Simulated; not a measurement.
# EuO (Fm-3m): seeking the equilibrium cell

Where does the pressure of EuO (Fm-3m) vanish?

Computed with an electronic-structure code (DFT PBE, scalar-relativistic, plane waves, PAW, unless a step's input says otherwise).

### 1 The structure to begin with

It takes space group Fm-3m (No. 225, cubic). The conventional cell has a = 5.144 Å, b = 5.144 Å, c = 5.144 Å, α = 90.00°, β = 90.00°, γ = 90.00°. Eu (site symmetry m-3m) has 6 O at 2.57 Å as nearest neighbours. Around O (site symmetry m-3m) lie 6 Eu at 2.57 Å.

Structure file:

```
Eu O
1.0
     0.00000    2.57195    2.57195
     2.57195    0.00000    2.57195
     2.57195    2.57195    0.00000
Eu O
1 1
Direct
  0.00000 0.00000 0.00000
  0.50000 0.50000 0.50000
```

Starting moments: Eu 7.00 μB.

### 2 First run, at the start cell

input.yaml reads:

```yaml
crystal:
  lattice:
    - [0.0, 2.57195, 2.57195]
    - [2.57195, 0.0, 2.57195]
    - [2.57195, 2.57195, 0.0]
  atoms:
    - { symbol: Eu, position: [0.0, 0.0, 0.0], spin: 7.0 }
    - { symbol: O, position: [0.5, 0.5, 0.5] }
basis:
  ecutwfc: 420
  ecutrho_ratio: 4
kpoints:
  mp_grid: { grid: [12, 12, 12] }
hamiltonian:
  xc: pbe
scf:
  occupations: { method: gaussian, width: 0.05 }
output:
  forces: true
  stress: true
  eigenvalues: true
  populations: true
magnetization:
  spin_polarized: true
```

Launch:

```console
> dft run input.yaml --threads 2 --pin off --max-ram 5120MiB --backend cpu --events-out ev --progress --plain --runs-dir out
```

Output, cut to the lines that bear on the results:

```text
Warning: RAYON_NUM_THREADS=2 ignored (pool sized by the plan → 2); use --threads N
Eu: projections on atomic orbitals take those of the free atom [Kr 4d10] 4f7 5s2 5p6 5d0 6s2, of charge +0.00 (hamiltonian.pseudopotentials.projection_atoms); the dataset's partial waves leave at most 1.0e-3 of an orbital's norm unspanned inside its sphere
[...]
Pseudopotentials: kind: paw
Pseudopotential: Eu, paw, valence charge 17, recommended cutoff 420 eV (normal), Eu.paw
Pseudopotential: O, paw, valence charge 6, recommended cutoff 420 eV (normal), O.paw
Functional definition: PBE
[...]
Crystal: 2 atoms, lattice volume = 34.027 Å³
Basis set: ecut = 420 eV, 645 PW (Γ), exchange–correlation on 50×50×50 points (8 copies of the dense FFT grid, shifted against one another)
Bands: 19, of which v1, the nominal top of the filled ones, is band 12 counted from 1 (11 counted from 0)
Symmetry: 48 space group operations
Space group: Fm-3m (ITA 225), of the structure as read, at distance tolerance 3.2e-5 Å
Magnetic group: BNS 225.116 (UNI 1618), of the structure as read, at distance tolerance 3.2e-5 Å
k-points: 72 of 1728
[...]
Starting moments: Σ|m| = 7 μB on 1 of 2 sites
[...]
SCF iter   1: F=—  HF=-9337.654008 eV  |F-HF|=—  |Δ(HF+E_count)|=         —  Δρ=6.65e-2 (↑6.46e-2 ↓6.65e-2)  dr2=5.90e0  dr2_m=2.43e-1  M=6.840 μB ∫|m|=6.907 μB  β_m=0.30  ethr=3.10e-3  ⟨swp⟩=5.8  Hψ=11307  notcnv=0
[...]
the search or the solves at the SCF's close seem to have found levels that the self-consistency loop had missed (the run counts 1). By its estimate they hold under 1e-12 electrons; where the run keeps them, the occupations were computed again with them
SCF converged after 12 iterations
Magnetization: 6.9816 μB (14.9908 up, 8.0092 down)
Absolute magnetization: 7.1749 μB (∫|ρ↑−ρ↓|, with the PAW one-centre terms)
Spin contamination: 0.0148 ħ² per cell (⟨S²⟩ above its minimum at these occupations)
Per-site moments (μB) at R_I (Å): [(6.62162768744197, 1.0609293750000002), (-0.0800713478818235, 1.0609293750000002)]
Free energy (F): -9337.008425 eV
[...]
E sigma→0 (E₀):  -9337.007738 eV
Entropy (-TS):   -0.001373 eV (-0.687 meV/atom)
Fermi energy:    14.055189 eV
[...]
--- Forces (eV/Å), atoms counted from 1 ---
  atom   1  Eu    -0.00000000     0.00000000     0.00000000
  atom   2  O      0.00000000    -0.00000000     0.00000000
[...]
--- Stress (GPa, compression-positive) ---
       -4.109294      -0.000000      -0.000000
       -0.000000      -4.109294      -0.000000
        0.000000       0.000000      -4.109294
  P = ⅓ Tr σ = -4.1093 GPa (-41.093 kbar)
--- Band table (eV; the first three rows and the last of 144) ---
  k-point 0 ↑: bands = ["-27.4152", "-5.8139", "-5.8139", "-5.8139", "-4.6497", "10.2116", "10.2116", "10.2116", "13.4067", "13.6845", "13.8139", "13.8139", "13.8139", "14.1159", "14.1159", "14.1159", "15.7119", "15.7119", "15.7119"]
[...]
--- Löwdin populations: 2 sites ---
  site symbol       q [e]    m [muB]
     0     Eu     16.4332     7.0761
     1      O      6.5337    -0.1027
  spilling = 0.001440 (of n_electrons = 23.000000)
```

Run time: 9.4 s. Hardware: 2 threads of Arm Neoverse N1, shared host; peak memory 0.41 GiB.

In short: volume 17.013 Å³/atom, pressure -4.11 GPa, no gap, moments in the atoms' spheres Eu 6.62; O -0.08 μB.

### 3 Next volume, run 2

input.yaml, as its differences from that of step 2:

```diff
@@ -2,7 +2,7 @@
   lattice:
-    - [0.0, 2.57195, 2.57195]
-    - [2.57195, 0.0, 2.57195]
-    - [2.57195, 2.57195, 0.0]
+    - [0.0, 2.5482457595, 2.5482457595]
+    - [2.5482457595, 0.0, 2.5482457595]
+    - [2.5482457595, 2.5482457595, 0.0]
   atoms:
-    - { symbol: Eu, position: [0.0, 0.0, 0.0], spin: 7.0 }
+    - { symbol: Eu, position: [0.0, 0.0, 0.0], spin: 7.28 }
     - { symbol: O, position: [0.5, 0.5, 0.5] }
```

Launch:

```console
> dft run input.yaml --threads 2 --pin off --max-ram 5120MiB --backend cpu --events-out ev --progress --plain --runs-dir out
```

Output, cut to the lines that bear on the results:

```text
Warning: where an SCF of this run starts from atoms to list the orders of its open shells, Eu (site 0, from 0) starts with 6.32 μB on its 4f shell and 0.68 μB on its 5d shell, in the place of the 7.28 μB that the deck gives it: its open shells can hold no more by Hund's first rule. To [...]
Warning: RAYON_NUM_THREADS=2 ignored (pool sized by the plan → 2); use --threads N
Eu: projections on atomic orbitals take those of the free atom [Kr 4d10] 4f7 5s2 5p6 5d0 6s2, of charge +0.00 (hamiltonian.pseudopotentials.projection_atoms); the dataset's partial waves leave at most 1.0e-3 of an orbital's norm unspanned inside its sphere
[...]
[... 4 set-up lines as earlier in the session ...]
[...]
Crystal: 2 atoms, lattice volume = 33.094 Å³
Basis set: ecut = 420 eV, 645 PW (Γ), exchange–correlation on 50×50×50 points (8 copies of the dense FFT grid, shifted against one another)
[...]
Spin contamination: 0.0151 ħ² per cell (⟨S²⟩ above its minimum at these occupations)
Per-site moments (μB) at R_I (Å): [(6.597585940347429, 1.05115137579375), (-0.07907971572583392, 1.05115137579375)]
Free energy (F): -9337.026221 eV
[...]
E sigma→0 (E₀):  -9337.025515 eV
Entropy (-TS):   -0.001411 eV (-0.706 meV/atom)
Fermi energy:    14.493719 eV
[...]
--- Forces (eV/Å), atoms counted from 1 ---
  atom   1  Eu    -0.00000000     0.00000000    -0.00000000
  atom   2  O      0.00000000    -0.00000000     0.00000000
[...]
--- Stress (GPa, compression-positive) ---
       -1.890670      -0.000000       0.000000
        0.000000      -1.890670      -0.000000
       -0.000000      -0.000000      -1.890670
  P = ⅓ Tr σ = -1.8907 GPa (-18.907 kbar)
--- Band table (eV; the first three rows and the last of 144) ---
  k-point 0 ↑: bands = ["-26.9662", "-5.3307", "-5.3307", "-5.3307", "-4.3124", "10.5719", "10.5719", "10.5719", "13.8201", "14.2492", "14.2492", "14.2492", "14.2587", "14.5700", "14.5700", "14.5700", "16.1476", "16.1476", "16.1476", "18.4418"]
[...]
--- Löwdin populations: 2 sites ---
  site symbol       q [e]    m [muB]
     0     Eu     16.4510     7.0572
     1      O      6.5173    -0.1019
  spilling = 0.001378 (of n_electrons = 23.000000)
```

Run time: 9.6 s. Hardware: 2 threads of Arm Neoverse N1, shared host; peak memory 0.41 GiB.

Result: volume 16.547 Å³/atom, pressure -1.89 GPa, no gap, moments in the atoms' spheres Eu 6.60; O -0.08 μB.

### 4 Next volume, run 3

input.yaml reads:

```yaml
crystal:
  lattice:
    - [0.0, 2.5302957811, 2.5302957811]
    - [2.5302957811, 0.0, 2.5302957811]
    - [2.5302957811, 2.5302957811, 0.0]
  atoms:
    - { symbol: Eu, position: [0.0, 0.0, 0.0], spin: 7.26 }
    - { symbol: O, position: [0.5, 0.5, 0.5] }
basis:
  ecutwfc: 420
  ecutrho_ratio: 4
kpoints:
  mp_grid: { grid: [12, 12, 12] }
hamiltonian:
  xc: pbe
scf:
  occupations: { method: gaussian, width: 0.05 }
output:
  forces: true
  stress: true
  eigenvalues: true
  populations: true
magnetization:
  spin_polarized: true
```

Launch:

```console
> dft run input.yaml --threads 2 --pin off --max-ram 5120MiB --backend cpu --events-out ev --progress --plain --runs-dir out
```

Output, cut to the lines that bear on the results:

```text
Warning: where an SCF of this run starts from atoms to list the orders of its open shells, Eu (site 0, from 0) starts with 6.32 μB on its 4f shell and 0.68 μB on its 5d shell, in the place of the 7.26 μB that the deck gives it: its open shells can hold no more by Hund's first rule. To [...]
Warning: RAYON_NUM_THREADS=2 ignored (pool sized by the plan → 2); use --threads N
Eu: projections on atomic orbitals take those of the free atom [Kr 4d10] 4f7 5s2 5p6 5d0 6s2, of charge +0.00 (hamiltonian.pseudopotentials.projection_atoms); the dataset's partial waves leave at most 1.0e-3 of an orbital's norm unspanned inside its sphere
[...]
[... 4 set-up lines as earlier in the session ...]
[...]
Crystal: 2 atoms, lattice volume = 32.400 Å³
Basis set: ecut = 420 eV, 609 PW (Γ), exchange–correlation on 48×48×48 points (8 copies of the dense FFT grid, shifted against one another)
[...]
Spin contamination: 0.0152 ħ² per cell (⟨S²⟩ above its minimum at these occupations)
Per-site moments (μB) at R_I (Å): [(6.582410088904151, 1.04374700970375), (-0.07840477875103631, 1.04374700970375)]
Free energy (F): -9337.030166 eV
[...]
E sigma→0 (E₀):  -9337.029442 eV
Entropy (-TS):   -0.001448 eV (-0.724 meV/atom)
Fermi energy:    14.849034 eV
[...]
--- Forces (eV/Å), atoms counted from 1 ---
  atom   1  Eu    -0.00000000     0.00000000    -0.00000000
  atom   2  O      0.00000000    -0.00000000     0.00000000
[...]
--- Stress (GPa, compression-positive) ---
        0.106063      -0.000000       0.000000
        0.000000       0.106063       0.000000
       -0.000000      -0.000000       0.106063
  P = ⅓ Tr σ = 0.1061 GPa (1.061 kbar)
--- Band table (eV; the first three rows and the last of 144) ---
  k-point 0 ↑: bands = ["-26.6138", "-4.9516", "-4.9516", "-4.9516", "-4.0461", "10.8565", "10.8565", "10.8565", "14.1486", "14.5970", "14.5970", "14.5970", "14.7043", "14.9330", "14.9330", "14.9330", "16.4842", "16.4842", "16.4842", "18.8299"]
[...]
--- Löwdin populations: 2 sites ---
  site symbol       q [e]    m [muB]
     0     Eu     16.4642     7.0530
     1      O      6.5051    -0.1017
  spilling = 0.001335 (of n_electrons = 23.000000)
```

It took 9.3 s on 2 threads of Arm Neoverse N1, shared host; peak memory 0.4 GiB.

Result: volume 16.200 Å³/atom, pressure 0.11 GPa, a metal on this mesh, moments in the atoms' spheres Eu 6.58; O -0.08 μB.

### 5 The runs together

```csv
run,functional,volume (Å³/atom),pressure (GPa),energy from the first of its functional (meV/atom),k mesh
1,PBE,17.013,-4.11,0.0,12×12×12
2,PBE,16.547,-1.89,-8.9,12×12×12
3,PBE,16.200,0.11,-10.9,12×12×12
```

### 6 What came out

| quantity | value |
| --- | --- |
| volume | 16.200 Å³/atom |
| pressure | 0.11 GPa |
| conventional cell | a = 5.061 Å, b = 5.061 Å, c = 5.061 Å, α = 90.00°, β = 90.00°, γ = 90.00° |
| gap on the mesh | none (metal) |
| moments in the spheres | Eu 6.58; O -0.08 μB |

**Reading.** The volume went from 17.01 to 16.20 Å³/atom (-4.8 %), where 0.11 GPa is left. Only the order of the starting moments is followed; others weren't tried in this session. No U or exact exchange acts on the open f shell of Eu, so the metal found here may be the functional's error. Spin–orbit coupling is left out, though the cell holds Eu; it splits the 4f levels. The compound is known to have a gap; a metallic result here is the functional's error, not the solid's nature.
